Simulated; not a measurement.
# AlInSb2: one atom moved over a plane

The task, for AlInSb2: map the energy of atom 1 (Al) over a plane.

Computed with an electronic-structure code (DFT r2SCAN, scalar-relativistic, plane waves, PAW, unless a step's input says otherwise).

## 1. Starting point

It takes space group P-4m2 (No. 115, tetragonal). Conventional cell: a = 4.506 Å, b = 4.506 Å, c = 6.349 Å, α = 90.00°, β = 90.00°, γ = 90.00°. Al (site symmetry -4m2) has 4 Sb at 2.70 Å as nearest neighbours. Around In (site symmetry -4m2) lie 4 Sb at 2.82 Å. Sb (site symmetry 2mm) is surrounded by 2 Al at 2.70 Å and 2 In at 2.82 Å.

Structure file:

```
CELL_PARAMETERS angstrom
4.50617 0.00000 0.00000
0.00000 4.50617 0.00000
0.00000 0.00000 6.34882
ATOMIC_POSITIONS crystal
Al 0.00000 0.00000 0.00000
In 0.50000 0.50000 0.50000
Sb 0.00000 0.50000 0.23337
Sb 0.50000 0.00000 0.76663
```

It goes back to an entry of the Materials Project, which need not be the stable form.

The cell is taken as given, not relaxed at this level.

## 2. The reference: the undisturbed cell on the scan's mesh

Input file input.yaml:

```yaml
crystal:
  lattice:
    - [4.50616554, 0.0, 0.0]
    - [0.0, 4.50616554, 0.0]
    - [0.0, 0.0, 6.34882299]
  atoms:
    - { symbol: Al, position: [0.0, 0.0, 0.0] }
    - { symbol: In, position: [0.5, 0.5, 0.5] }
    - { symbol: Sb, position: [0.0, 0.5, 0.23336537] }
    - { symbol: Sb, position: [0.5, 0.0, 0.76663463] }
basis:
  ecutwfc: 500
kpoints:
  mp_grid: { grid: [6, 6, 4] }
hamiltonian:
  xc: r2scan
scf:
  occupations: { method: gaussian, width: 0.05 }
output:
  forces: true
  stress: true
  eigenvalues: true
  write_density: true
  write_potential: true
  elf: true
  volumetric_format: npy
```

Run with:

```
dft run input.yaml --threads 1 --pin off --max-ram 2560MiB --backend cpu --events-out ev --progress --plain --runs-dir out
```

Log:

```text
Warning: RAYON_NUM_THREADS=1 ignored (pool sized by the plan → 1); use --threads N
Engine: dft, x86_64-unknown-linux-gnu
Pseudopotentials: kind: paw
Pseudopotential: Al, paw, valence charge 3, recommended cutoff 500 eV (meta_gga), Al.paw
Pseudopotential: In, paw, valence charge 13, recommended cutoff 500 eV (meta_gga), In.paw
Pseudopotential: Sb, paw, valence charge 15, recommended cutoff 500 eV (meta_gga), Sb.paw
Functional definition: r2SCAN
  parameter k0 = 0.174
  parameter k1 = 0.065
  parameter a1 = 4.9479
  exchange = r2scan_x(k0 = k0, k1 = k1, a1 = a1)
  correlation = r2scan_c
Crystal: 4 atoms, lattice volume = 128.916 Å³
Basis set: ecut = 500 eV, 3299 PW (Γ), exchange–correlation on 144×144×192 points (64 copies of the dense FFT grid, shifted against one another)
Bands: 28, of which v1, the nominal top of the filled ones, is band 23 counted from 1 (22 counted from 0)
Symmetry: 8 space group operations
Space group: P-4m2 (ITA 115), of the structure as read, at distance tolerance 5.1e-5 Å
k-points: 30 of 144 (time reversal used)
Non-local potential: Al, projectors of the file, l = 0: 2, l = 1: 2, l = 2: 1
Non-local potential: In, projectors of the file, l = 0: 2, l = 1: 2, l = 2: 2, l = 3: 2
Non-local potential: Sb, projectors of the file, l = 0: 2, l = 1: 2, l = 2: 2, l = 3: 2
PAW form: soft (Blöchl's): semilocal exchange-correlation on the pseudo side does not see the compensation charge
PAW frozen core: Al, regenerated for the run's functional (the file was generated under x = pbe(κ = 0.804, μ = 0.2195149727645171), c = pbe(β = 0.06672455060314922))
PAW frozen core: In, regenerated for the run's functional (the file was generated under x = pbe(κ = 0.804, μ = 0.2195149727645171), c = pbe(β = 0.06672455060314922))
PAW frozen core: Sb, regenerated for the run's functional (the file was generated under x = pbe(κ = 0.804, μ = 0.2195149727645171), c = pbe(β = 0.06672455060314922))
PAW one-centre angular grid: Al, 302 points (default); XC on 160 Gauss nodes
PAW one-centre angular grid: In, 590 points (default); XC on 289 of its mesh's 2783 points in the sphere
PAW one-centre angular grid: Sb, 590 points (default); XC on 160 Gauss nodes
Initial density: superposition of atomic densities (neutral atoms: chi_scale 0, normalization atom), corrected by the library's trained network
Initial wavefunctions: pseudopotential atomic-orbital guess
Functional: x = r2scan, c = r2scan; τ floored in thin density (d = 2e-4 eV/Å³)
SCF iter   1: F=—  HF=-19151.450403 eV  |F-HF|=—  |Δ(HF+E_count)|=         —  Δρ=5.03e-3  dr2=2.56e-2  dr2_τ=1.23e-2  ethr=1.77e-3  ⟨swp⟩=8.0  Hψ=4215  notcnv=0
preconditioner: auto → Resta (q_TF=auto, 2.298 Å⁻¹)  ε∞=2.9  [insulator: Δε(μ)=0.891 eV  Ē_g=11.991 eV  σ=0.050 eV  W_gap=1.00  n_scr=28 (ndim 8)  ℏωp=16.7 eV  f_vac=0.061  D(μ)=0.00/eV (n_scr^D=0)  ε∞_Penn≈2.9]
SCF iter   2: F=—  HF=-19151.470877 eV  |F-HF|=—  |Δ(HF+E_count)|=   2.05e-2  Δρ=2.21e-3  dr2=5.53e-3  dr2_τ=8.10e-5  ethr=5.58e-5  ⟨swp⟩=2.1  Hψ=1593  notcnv=0  defer=30
SCF iter   3: F=—  HF=-19151.470428 eV  |F-HF|=—  |Δ(HF+E_count)|=   4.48e-4  Δρ=6.36e-4  dr2=4.58e-4  dr2_τ=1.04e-5  ethr=1.20e-5  ⟨swp⟩=2.0  Hψ=963  notcnv=0  defer=30
SCF iter   4: F=—  HF=-19151.470458 eV  |F-HF|=—  |Δ(HF+E_count)|=   2.97e-5  Δρ=1.00e-4  dr2=1.94e-5  dr2_τ=6.70e-7  ethr=9.95e-7  ⟨swp⟩=2.0  Hψ=1042  notcnv=0  defer=30
SCF iter   5: F=—  HF=-19151.470465 eV  |F-HF|=—  |Δ(HF+E_count)|=   6.71e-6  Δρ=2.92e-5  dr2=1.54e-6  dr2_τ=3.87e-8  ethr=4.21e-8  ⟨swp⟩=2.0  Hψ=1050  notcnv=0  defer=30
SCF iter   6: F=-19151.470465 eV  HF=-19151.470465 eV  |F-HF|=4.68e-8  |Δ(HF+E_count)|=   7.12e-7  Δρ=8.14e-6  dr2=7.22e-8  dr2_τ=1.93e-9  ethr=2.17e-10  ⟨swp⟩=13.0  Hψ=6769  notcnv=0
SCF 1 converged in 6 iterations: F = -19151.470465 eV  dr2 = 7.22e-8
SCF converged after 6 iterations
Free energy (F): -19151.470465 eV
Harris-Foulkes:  -19151.470465 eV  (|F-HF|=4.68e-8)
Internal energy: -19151.470465 eV  (E = F + TS)
E sigma→0 (E₀):  -19151.470465 eV
Fermi energy:    6.884218 eV
--- Per-component energies (eV) ---
  E_band       = -508.175363
  E_kinetic    = 677.872951
  E_local      = -5309.992058  (includes V_loc(G=0)·N_el)
  E_nonlocal   = 1105.598152
  E_hartree    = 2336.700858
  E_xc         = -490.809799
  E_vxc        = -341.081458  (∫ρ·V_xc dr)
  E_paw        = -13864.869621  (= ΣΔE_a)
  E_vpaw       = -1336.329339  (= ΣTr[D̂ρ^β])
  E_aug_tail   = 0.000006  (compensation charges beyond the density's cutoff)
  E_vtau       = 22.350102  (kinetic-family band-sum trace: ∫τ·v_τ [+ j·A + Jᵃ·Aᵃ] dr)
  E_ewald      = -3607.888466
  E_core_change = 1.917512  (= ΣΔE_core)
  E_smearing   = -0.000000  (= −TS)
  E_closure    = -0.000000  (closes the sum)
  Σ components = -19151.470465   (vs F -19151.470465, Δ=0.00e0)
--- Forces (eV/Å), atoms counted from 1 ---
  atom   1  Al    -0.00000000     0.00000000     0.00000000
  atom   2  In    -0.00000000     0.00000000     0.00000000
  atom   3  Sb     0.00000000     0.00000000    -0.02211456
  atom   4  Sb     0.00000000     0.00000000     0.02211456
  max |Σ_I F_I| component: 1.04e-17 eV/Å
--- Stress (GPa, compression-positive) ---
       -0.150113       0.000000      -0.000000
        0.000000      -0.150113       0.000000
       -0.000000       0.000000      -0.018952
  P = ⅓ Tr σ = -0.1064 GPa (-1.064 kbar)
--- Band table (eV; the first three rows and the last of 30) ---
  k-point 0: bands = ["-22.6661", "-22.6661", "-22.6623", "-22.6600", "-22.6485", "-22.6485", "-22.6368", "-22.6355", "-22.6348", "-22.6322", "-8.5928", "-8.5252", "-8.5252", "-8.4675", "-8.4598", "-4.5874", "-2.5595", "0.6257", "4.0674", "4.0674", "6.2693", "6.4145", "6.4145", "7.3521", "8.0029", "8.0678", "9.7110", "9.7110"]
  k-point 1: bands = ["-22.6660", "-22.6660", "-22.6619", "-22.6603", "-22.6486", "-22.6486", "-22.6367", "-22.6356", "-22.6344", "-22.6325", "-8.5937", "-8.5254", "-8.5254", "-8.4669", "-8.4598", "-4.3923", "-3.0476", "1.3741", "4.2715", "4.2715", "4.8095", "5.8766", "5.8766", "7.8314", "8.3690", "8.9863", "9.3554", "10.5297"]
  k-point 2: bands = ["-22.6659", "-22.6659", "-22.6613", "-22.6609", "-22.6487", "-22.6487", "-22.6365", "-22.6358", "-22.6340", "-22.6330", "-8.5945", "-8.5257", "-8.5257", "-8.4663", "-8.4598", "-3.8793", "-3.7869", "2.6800", "3.2569", "4.6679", "4.6679", "5.2261", "5.2261", "8.0825", "8.3544", "9.4565", "9.7227", "12.0671"]
  k-point 29: bands = ["-22.6674", "-22.6656", "-22.6567", "-22.6567", "-22.6519", "-22.6479", "-22.6350", "-22.6350", "-22.6334", "-22.6334", "-8.5744", "-8.5744", "-8.4990", "-8.4793", "-8.4555", "-2.5434", "-2.5434", "0.7832", "0.7964", "3.3381", "3.5080", "3.6666", "3.6666", "10.4828", "10.7218", "10.7218", "10.8751", "11.2027"]
```

It took 35 s on 1 thread of AMD EPYC (Zen 3), shared host; peak memory 0.65 GiB.

Density in a lattice plane of the grid's cell (edges 4.51 and 6.35 Å, at 0.000 of the third edge), which holds Al and Sb.

Ten even steps from '0' (0.01 e/Å³) to '9' (20.50 e/Å³):
```
000000000000000000
000000000000000000
000000001210000000
000000025752000000
000000027972000000
000000012321000000
000000000000000000
000000000000000000
000000000000000000
000000000000000000
000000000000000000
000000000000000000
000000000000000000
000000000000000000
000000000000000000
000000000000000000
000000000000000000
000000000000000000
000000000000000000
000000000000000000
```
Columns run along the first of these edges and rows up along the second, over one cell in 18 and 20 even steps from the bottom left corner. Atoms in the plane (fractional): Al at (0.00, 0.00), Sb at (0.50, 0.77).

ELF in the same plane.

Ten even steps from ' ' (0.00) to '@' (0.91):
```
..  --%%@@@@%%**++++++**%%@@@@%%--  
..--%%@@@@%%**==------==**%%@@@@%%--
==**%%@@@@**==::..  ..::==**@@@@%%**
==++##%%##++--          --++##%%##++
::--++##**==::          ::==**##++--
....--++++==--::      ::--==++++--..
    ::==++++==----::----==++++==::  
    ..::==++++++======++++++==::..  
      ..::--++++******++++--::..    
          ..--==========--..        
            ....::::::....          
                                    
                                    
....                              ..
::::::..                      ..::::
====--::..                  ..::--==
======--::..              ..::--====
....::----::::..........::::----::..
..    ::==++++==========++++==::    
::..  ==%%%%####******####%%%%==  ..
```
Columns run along the first of these edges and rows up along the second, over one cell in 18 and 20 even steps from the bottom left corner. Atoms in the plane (fractional): Al at (0.00, 0.00), Sb at (0.50, 0.77).

Both are smooth fields of the valence electrons: close to the nuclei they are not physical.

Outside the cores ELF peaks at 0.92 on the Al–Sb line, 1.0 Å from Al; 0.69 on the Sb–In line, 1.3 Å from Sb.

Reference values: F = -19151.4705 eV; pressure -0.11 GPa; largest force 0.022 eV/Å; gap on the mesh 0.94 eV.

## 3. Setting up one atom moved over a plane

Atom 1 (Al) is moved by p along (1.000, 0.000, 0.000) and q along (0.000, 1.000, 0.000) (Å), all else fixed; its images in the other cells move with it. Points alike by symmetry are run once.

## 4. Point p = -0.300, q = -0.300

Changes to input.yaml since step 2:

```diff
@@ -6,3 +6,3 @@
   atoms:
-    - { symbol: Al, position: [0.0, 0.0, 0.0] }
+    - { symbol: Al, position: [-0.0665754503, -0.0665754503, 0.0] }
     - { symbol: In, position: [0.5, 0.5, 0.5] }
@@ -22,5 +22 @@
   eigenvalues: true
-  write_density: true
-  write_potential: true
-  elf: true
-  volumetric_format: npy
```

Run with:

```
dft run input.yaml --threads 1 --pin off --max-ram 2560MiB --backend cpu --events-out ev --progress --plain --runs-dir out
```

Log:

```text
Warning: RAYON_NUM_THREADS=1 ignored (pool sized by the plan → 1); use --threads N
Engine: dft, x86_64-unknown-linux-gnu
Pseudopotentials: kind: paw
Pseudopotential: Al, paw, valence charge 3, recommended cutoff 500 eV (meta_gga), Al.paw
Pseudopotential: In, paw, valence charge 13, recommended cutoff 500 eV (meta_gga), In.paw
Pseudopotential: Sb, paw, valence charge 15, recommended cutoff 500 eV (meta_gga), Sb.paw
Functional definition: r2SCAN
  parameter k0 = 0.174
  parameter k1 = 0.065
  parameter a1 = 4.9479
  exchange = r2scan_x(k0 = k0, k1 = k1, a1 = a1)
  correlation = r2scan_c
Crystal: 4 atoms, lattice volume = 128.916 Å³
Basis set: ecut = 500 eV, 3299 PW (Γ), exchange–correlation on 144×144×192 points (64 copies of the dense FFT grid, shifted against one another)
Bands: 28, of which v1, the nominal top of the filled ones, is band 23 counted from 1 (22 counted from 0)
Symmetry: 2 space group operations
Space group: C2 (ITA 5), of the structure as read, at distance tolerance 5.1e-5 Å
k-points: 47 of 144 (time reversal used)
Non-local potential: Al, projectors of the file, l = 0: 2, l = 1: 2, l = 2: 1
Non-local potential: In, projectors of the file, l = 0: 2, l = 1: 2, l = 2: 2, l = 3: 2
Non-local potential: Sb, projectors of the file, l = 0: 2, l = 1: 2, l = 2: 2, l = 3: 2
PAW form: soft (Blöchl's): semilocal exchange-correlation on the pseudo side does not see the compensation charge
PAW frozen core: Al, regenerated for the run's functional (the file was generated under x = pbe(κ = 0.804, μ = 0.2195149727645171), c = pbe(β = 0.06672455060314922))
PAW frozen core: In, regenerated for the run's functional (the file was generated under x = pbe(κ = 0.804, μ = 0.2195149727645171), c = pbe(β = 0.06672455060314922))
PAW frozen core: Sb, regenerated for the run's functional (the file was generated under x = pbe(κ = 0.804, μ = 0.2195149727645171), c = pbe(β = 0.06672455060314922))
PAW one-centre angular grid: Al, 302 points (default); XC on 160 Gauss nodes
PAW one-centre angular grid: In, 590 points (default); XC on 289 of its mesh's 2783 points in the sphere
PAW one-centre angular grid: Sb, 590 points (default); XC on 160 Gauss nodes
Initial density: superposition of atomic densities (neutral atoms: chi_scale 0, normalization atom), corrected by the library's trained network
Initial wavefunctions: pseudopotential atomic-orbital guess
Functional: x = r2scan, c = r2scan; τ floored in thin density (d = 2e-4 eV/Å³)
SCF iter   1: F=—  HF=-19150.850266 eV  |F-HF|=—  |Δ(HF+E_count)|=         —  Δρ=5.19e-3  dr2=2.63e-2  dr2_τ=1.35e-2  ethr=1.77e-3  ⟨swp⟩=7.8  Hψ=6644  notcnv=0
preconditioner: auto → Resta (q_TF=auto, 2.298 Å⁻¹)  ε∞=2.9  [insulator: Δε(μ)=0.581 eV  Ē_g=11.960 eV  σ=0.050 eV  W_gap=1.00  n_scr=28 (ndim 8)  ℏωp=16.7 eV  f_vac=0.054  D(μ)=0.00/eV (n_scr^D=0)  ε∞_Penn≈2.9]
SCF iter   2: F=—  HF=-19150.869341 eV  |F-HF|=—  |Δ(HF+E_count)|=   1.91e-2  Δρ=2.29e-3  dr2=5.50e-3  dr2_τ=9.09e-5  ethr=5.71e-5  ⟨swp⟩=2.0  Hψ=2491  notcnv=0  defer=47
SCF iter   3: F=—  HF=-19150.868978 eV  |F-HF|=—  |Δ(HF+E_count)|=   3.62e-4  Δρ=6.63e-4  dr2=4.30e-4  dr2_τ=1.37e-5  ethr=1.20e-5  ⟨swp⟩=2.0  Hψ=1528  notcnv=0
automatic band count: iteration 3 solves 27 bands in place of 28: the levels show a gap, and the empty bands left out lie too high to hold charge; the band table lists the bands solved (type scf.n_extra_bands for more)
SCF iter   4: F=—  HF=-19150.869020 eV  |F-HF|=—  |Δ(HF+E_count)|=   4.16e-5  Δρ=1.07e-4  dr2=1.92e-5  dr2_τ=6.80e-7  ethr=9.34e-7  ⟨swp⟩=2.0  Hψ=1645  notcnv=0
SCF iter   5: F=—  HF=-19150.869028 eV  |F-HF|=—  |Δ(HF+E_count)|=   7.91e-6  Δρ=2.97e-5  dr2=1.62e-6  dr2_τ=4.58e-8  ethr=4.17e-8  ⟨swp⟩=2.0  Hψ=1678  notcnv=0
SCF iter   6: F=-19150.869028 eV  HF=-19150.869028 eV  |F-HF|=5.32e-8  |Δ(HF+E_count)|=   6.56e-7  Δρ=8.64e-6  dr2=9.30e-8  dr2_τ=2.48e-9  ethr=2.17e-10  ⟨swp⟩=6.0  Hψ=6624  notcnv=0
SCF 1 converged in 6 iterations: F = -19150.869028 eV  dr2 = 9.30e-8
SCF converged after 6 iterations
Free energy (F): -19150.869028 eV
Harris-Foulkes:  -19150.869028 eV  (|F-HF|=5.32e-8)
Internal energy: -19150.869028 eV  (E = F + TS)
E sigma→0 (E₀):  -19150.869028 eV
Fermi energy:    6.928432 eV
--- Per-component energies (eV) ---
  E_band       = -509.402440
  E_kinetic    = 678.718225
  E_local      = -5318.552292  (includes V_loc(G=0)·N_el)
  E_nonlocal   = 1106.008036
  E_hartree    = 2339.868684
  E_xc         = -491.061162
  E_vxc        = -341.454777  (∫ρ·V_xc dr)
  E_paw        = -13864.895041  (= ΣΔE_a)
  E_vpaw       = -1336.271924  (= ΣTr[D̂ρ^β])
  E_aug_tail   = 0.000006  (compensation charges beyond the density's cutoff)
  E_vtau       = 22.405756  (kinetic-family band-sum trace: ∫τ·v_τ [+ j·A + Jᵃ·Aᵃ] dr)
  E_ewald      = -3602.872996
  E_core_change = 1.917512  (= ΣΔE_core)
  E_smearing   = -0.000000  (= −TS)
  E_closure    = -0.000000  (closes the sum)
  Σ components = -19150.869028   (vs F -19150.869028, Δ=0.00e0)
--- Forces (eV/Å), atoms counted from 1 ---
  atom   1  Al     1.91372257     1.91372257     0.00000000
  atom   2  In     0.15898188     0.15898188     0.00000000
  atom   3  Sb    -0.11126252    -1.96143590     0.49693211
  atom   4  Sb    -1.96143590    -0.11126252    -0.49693211
  max |Σ_I F_I| component: 6.03e-6 eV/Å
--- Stress (GPa, compression-positive) ---
        1.303761      -1.093208       2.570321
       -1.093208       1.303761      -2.570321
        2.570336      -2.570336       2.041793
  P = ⅓ Tr σ = 1.5498 GPa (15.498 kbar)
--- Band table (eV; the first three rows and the last of 47) ---
  k-point 0: bands = ["-22.7017", "-22.6983", "-22.6801", "-22.6796", "-22.6452", "-22.6440", "-22.6376", "-22.6375", "-22.6322", "-22.6298", "-8.6583", "-8.5928", "-8.5890", "-8.5339", "-8.5239", "-4.6535", "-2.6445", "0.5373", "4.1080", "4.1233", "5.7764", "6.5133", "6.6202", "7.3379", "7.8787", "8.0331", "9.6413"]
  k-point 1: bands = ["-22.7014", "-22.6986", "-22.6800", "-22.6797", "-22.6451", "-22.6441", "-22.6377", "-22.6375", "-22.6319", "-22.6301", "-8.6591", "-8.5931", "-8.5892", "-8.5333", "-8.5239", "-4.4596", "-3.1241", "1.2565", "4.1401", "4.3534", "4.8315", "5.8881", "5.9853", "7.7075", "8.1986", "8.9486", "9.3621"]
  k-point 2: bands = ["-22.7009", "-22.6991", "-22.6800", "-22.6797", "-22.6450", "-22.6442", "-22.6377", "-22.6374", "-22.6314", "-22.6306", "-8.6599", "-8.5934", "-8.5894", "-8.5328", "-8.5239", "-3.9623", "-3.8435", "2.4455", "3.1282", "4.8963", "4.9337", "5.1293", "5.2042", "8.0062", "8.2339", "9.3280", "9.6507"]
  k-point 46: bands = ["-22.7002", "-22.6974", "-22.6809", "-22.6792", "-22.6432", "-22.6428", "-22.6367", "-22.6355", "-22.6318", "-22.6309", "-8.6422", "-8.6378", "-8.5648", "-8.5439", "-8.5215", "-2.7138", "-2.6311", "0.7336", "0.9545", "3.1221", "3.4675", "3.7219", "3.8460", "10.1053", "10.6027", "10.7145", "10.7638"]
```

Run time: 40 s. Hardware: 1 thread of AMD EPYC (Zen 3), shared host; peak memory 0.69 GiB.

## 5. Point p = -0.300, q = 0.000

Changes to input.yaml since step 4:

```diff
@@ -6,3 +6,3 @@
   atoms:
-    - { symbol: Al, position: [-0.0665754503, -0.0665754503, 0.0] }
+    - { symbol: Al, position: [-0.0665754503, 0.0, 0.0] }
     - { symbol: In, position: [0.5, 0.5, 0.5] }
```

Run with:

```
dft run input.yaml --threads 1 --pin off --max-ram 2560MiB --backend cpu --events-out ev --progress --plain --runs-dir out
```

Log:

```text
[... 39 lines left out ...]
SCF 1 converged in 6 iterations: F = -19151.146689 eV  dr2 = 8.43e-8
SCF converged after 6 iterations
Free energy (F): -19151.146689 eV
Harris-Foulkes:  -19151.146689 eV  (|F-HF|=4.81e-8)
Internal energy: -19151.146689 eV  (E = F + TS)
E sigma→0 (E₀):  -19151.146689 eV
Fermi energy:    6.946856 eV
--- Per-component energies (eV) ---
  E_band       = -508.834119
  E_kinetic    = 678.318971
  E_local      = -5314.460599  (includes V_loc(G=0)·N_el)
  E_nonlocal   = 1105.812534
  E_hartree    = 2338.340422
  E_xc         = -490.942420
  E_vxc        = -341.277924  (∫ρ·V_xc dr)
  E_paw        = -13864.879873  (= ΣΔE_a)
  E_vpaw       = -1336.293137  (= ΣTr[D̂ρ^β])
  E_aug_tail   = 0.000006  (compensation charges beyond the density's cutoff)
  E_vtau       = 22.379302  (kinetic-family band-sum trace: ∫τ·v_τ [+ j·A + Jᵃ·Aᵃ] dr)
  E_ewald      = -3605.253240
  E_core_change = 1.917512  (= ΣΔE_core)
  E_smearing   = -0.000000  (= −TS)
  E_closure    = -0.000000  (closes the sum)
  Σ components = -19151.146689   (vs F -19151.146689, Δ=0.00e0)
--- Forces (eV/Å), atoms counted from 1 ---
  atom   1  Al     2.22111870     0.00000000     0.83283417
  atom   2  In     0.16382265     0.00000000     0.02036706
  atom   3  Sb    -0.26155359     0.00000000    -0.16233792
  atom   4  Sb    -2.12337658     0.00000000    -0.69086301
  max |Σ_I F_I| component: 1.12e-5 eV/Å
--- Stress (GPa, compression-positive) ---
        1.708770       0.000000       2.625255
        0.000000      -0.492804       0.000000
        2.625236       0.000000       1.109426
  P = ⅓ Tr σ = 0.7751 GPa (7.751 kbar)
--- Band table (eV; the first three rows and the last of 56) ---
  k-point 0: bands = ["-22.6903", "-22.6808", "-22.6749", "-22.6690", "-22.6624", "-22.6493", "-22.6464", "-22.6334", "-22.6240", "-22.6205", "-8.6268", "-8.5603", "-8.5583", "-8.5017", "-8.4933", "-4.6228", "-2.6039", "0.5806", "4.0660", "4.1217", "5.9653", "6.4224", "6.6104", "7.3428", "7.9274", "8.0676", "9.6525"]
  k-point 1: bands = ["-22.6902", "-22.6808", "-22.6749", "-22.6688", "-22.6626", "-22.6493", "-22.6464", "-22.6334", "-22.6240", "-22.6205", "-8.6276", "-8.5605", "-8.5585", "-8.5011", "-8.4933", "-4.4288", "-3.0869", "1.3127", "4.2465", "4.2741", "4.8210", "5.8711", "5.9419", "7.7580", "8.2875", "8.9686", "9.3609"]
  k-point 2: bands = ["-22.6901", "-22.6809", "-22.6749", "-22.6685", "-22.6629", "-22.6493", "-22.6464", "-22.6334", "-22.6240", "-22.6205", "-8.6284", "-8.5607", "-8.5588", "-8.5005", "-8.4933", "-3.9366", "-3.8029", "2.5442", "3.2071", "4.6939", "4.8966", "5.1923", "5.1965", "8.0232", "8.3161", "9.3799", "9.6913"]
  k-point 55: bands = ["-22.6885", "-22.6817", "-22.6707", "-22.6690", "-22.6642", "-22.6476", "-22.6466", "-22.6309", "-22.6222", "-22.6218", "-8.6095", "-8.6074", "-8.5331", "-8.5127", "-8.4898", "-2.6901", "-2.5330", "0.7584", "0.8822", "3.2066", "3.4911", "3.6908", "3.7765", "10.3232", "10.5029", "10.8206", "10.8260"]
```

It took 50 s on 1 thread of AMD EPYC (Zen 3), shared host; peak memory 0.71 GiB.

(Part 1 of 2 ends here.)
